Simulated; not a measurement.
Debugging cell relaxations under several functionals of As2Se, space group I4_1/amd (the DFT code, driven from Python).

`as2se.xyz`
```text
6
Lattice="-3.529418 3.529418 2.653571 3.529418 -3.529418 2.653571 3.529418 3.529418 -2.653571" Properties=species:S:1:pos:R:3 pbc="T T T"
As   -0.00000000    5.29412700    0.66339275
As   -0.00000000    1.76470900    0.66339275
As    1.76470900    3.52941800    1.99017825
As   -1.76470900    3.52941800    1.99017825
Se    0.00000000    0.00000000    2.65357100
Se    3.52941800    0.00000000    1.32678550
```

`lattice_as2se.py`:
```python
'''How the lattice of As2Se depends on the functional.'''

import dft as az
import numpy as np

def edges_and_angles(cell):
    cell = np.asarray(cell)
    a, b, c = np.linalg.norm(cell, axis=1)
    cosines = cell[1] @ cell[2] / (b * c), cell[0] @ cell[2] / (a * c), cell[0] @ cell[1] / (a * b)
    return (a, b, c, *np.degrees(np.arccos(cosines)))

cell = az.Crystal.from_extxyz('as2se.xyz')

base = cell.calculation()
base = base.kpoints(6).occupations(az.OccupationsMethod.FIXED)
base = base.relax(cell=True, force_tolerance=0.02, max_steps=40)

levels = [('r2scan', 'd4'), ('pbe', 'd3bj'), ('pbesol', 'none'), ('pbe', 'd4')]
print('level            a       b       c    alpha   beta  gamma  V/atom  steps')
for name, dispersion in levels:
    seen = []
    run = base.functional(name, dispersion=dispersion).session().plan()
    out = run.execute(on_event=lambda e: seen.append(e) if e['event'] == 'relax_step' else None)
    cell = out.lattice.cell_ang
    label = name if dispersion == 'none' else f'{name}+{dispersion}'
    print('{:13s} {:7.4f} {:7.4f} {:7.4f} {:6.2f} {:6.2f} {:6.2f}'.format(label, *edges_and_angles(cell)), f'{abs(np.linalg.det(cell)) / len(out.lattice.sites):7.3f} {len(seen):5d}')
```

Output of `python lattice_as2se.py`:
```text
level            a       b       c    alpha   beta  gamma  V/atom  steps
DeckWarning: basis.ecutwfc = 500 eV, auto-derived from the records' recommended cutoffs: set by As (their level for a meta-GGA)
RunWarning: iter 1: σ=0 fill of 46 bands saw a band overlap (occupied 10.1202 eV > unoccupied 9.4942 eV) — on an unconverged iterate often a transient of an unconverged empty band; one that stands at the close is told there (band_overlap_at_count); if the run fails to converge, the spectrum is likely genuinely metallic at σ=0 — use a smearing of finite width or the tetrahedron method (which not every kind of run takes: see the entry of scf.occupations.method in the input reference), with at least one empty band (raise scf.n_extra_bands, or leave it out; where the count is already the smallest k-point's plane-wave count, raise basis.ecutwfc first)
RunWarning: the bands overlap at the fill by count (46 filled at each k-point of a channel): the highest filled level, 10.813914 eV at k-index 13, stands 0.6101 eV over the lowest empty one, 10.203787 eV at k-index 18, so that a fill of the lowest levels lies lower and no gap is reported. A metal, or a carrier in a host's bands, wants a smearing of finite width or the tetrahedron method (`scf.occupations.method`). A defect's level that its images broaden is meant whole, and this fill is then the right one; a shifted mesh or single k-points narrow the overlap
r2scan+d4      5.5696  5.5696  5.5696 103.04 103.04 123.28  21.183     5
DeckWarning: basis.ecutwfc = 420 eV, auto-derived from the records' recommended cutoffs: set by As (normal level)
Traceback (most recent call last):
  File "lattice_as2se.py", line 23, in <module>
    out = run.execute(on_event=lambda e: seen.append(e) if e['event'] == 'relax_step' else None)
dft.NonConvergedError: did not converge after 100 iterations: dr2 = 2.01e-4 (threshold 6.00e-7), under the density mixer `msr1`, which `scf.mixing.algorithm: auto` chose by the deck's other keys (type `scf.mixing.algorithm: msr1` to keep it); at k-index 18, counted from 0 in this SCF's own list of k-points, the highest band that the last eigensolve's fill by count filled, 10.370857 eV, and the lowest that it left empty, 10.370973 eV, lay 1.163e-4 eV apart, the closest at any k-point: where those lie closer than the levels still move from one iteration to the next, and no symmetry of the run holds them equal, such a fill need not settle, and opposed starting moments at zero total moment, or else a narrow smearing, may settle it (`scf.occupations.method`, Limitations, in the input reference); raise `scf.max_iter`, which need not help a stalled SCF, or adjust the mixing (`scf.mixing`) or, under a smearing, its width (`scf.occupations.width`, in either direction: another width is another result); this SCF holds its density and magnetisation to the symmetry operations that it keeps, and cannot end on a state that breaks one of them: if the state sought breaks one, re-run with [...]
The last result that the run could keep is in <dir> where next_state_free_energy_ev on a file's second line is a number, the run has left its state, where lower_state_in_no_save there is true it has gone on to a lower one that no save has, where lower_state_not_kept there is true it has shown a lower one that it does not keep, where withdrawn there is true it has taken that telling back, where relaxation_convergence_pending there is true the relaxation had not been seen to end on it, where checkpoint_pending there is true a resume need not go on from it, and where ended_on there is non_converged, with further_exchange_loops ahead (goes_on_to, as later_telling there has it, where it stands), the run gives no result, that one neither; one whose goes_on_to is unconverged_end is of a structure not shown to be relaxed.
```
(Warnings from the package without file and line, shortened, repeats left out.)

What is wrong, and how is it mended?

The fault: fixed occupations, though the bands overlap at this level of theory. Mended:

```diff
--- before
+++ after
@@ -14,3 +14,3 @@
 base = cell.calculation()
-base = base.kpoints(6).occupations(az.OccupationsMethod.FIXED)
+base = base.kpoints(6).occupations('fermi_dirac', width=0.1)
 base = base.relax(cell=True, force_tolerance=0.02, max_steps=40)
```

The mended script runs so:

Running `python lattice_as2se.py` prints:
```text
level            a       b       c    alpha   beta  gamma  V/atom  steps
DeckWarning: basis.ecutwfc = 500 eV, auto-derived from the records' recommended cutoffs: set by As (their level for a meta-GGA)
r2scan+d4      5.5901  5.5901  5.5901 102.61 102.61 124.29  21.267     5
DeckWarning: basis.ecutwfc = 420 eV, auto-derived from the records' recommended cutoffs: set by As (normal level)
pbe+d3bj       5.5652  5.5652  5.5652 102.83 102.83 123.76  21.064     5
pbesol         5.5601  5.5601  5.5601 102.78 102.78 123.90  20.985     5
pbe+d4         5.5651  5.5651  5.5651 102.84 102.84 123.76  21.063     5
```
(Warnings from the package without file and line.)

Forces vanish by symmetry, so the ions can't move, and the end may be a saddle. Dispersion corrections can be off by several per cent in the lattices of metals, and by several GPa in the pressure at a fixed cell. For a metal this k-point mesh is coarse: on a finer one energies can move by several to tens of meV an atom and pressures by half a GPa or more, differences at one mesh by less. Edges and angles are those of the cell as typed, here a primitive one, not of the conventional cell. The structure comes from a database of computed cells and needn't be a stable or known phase. Timing: 5 min on 1 thread of Arm Neoverse V2, with other jobs on the host, peak memory 0.99 GiB.
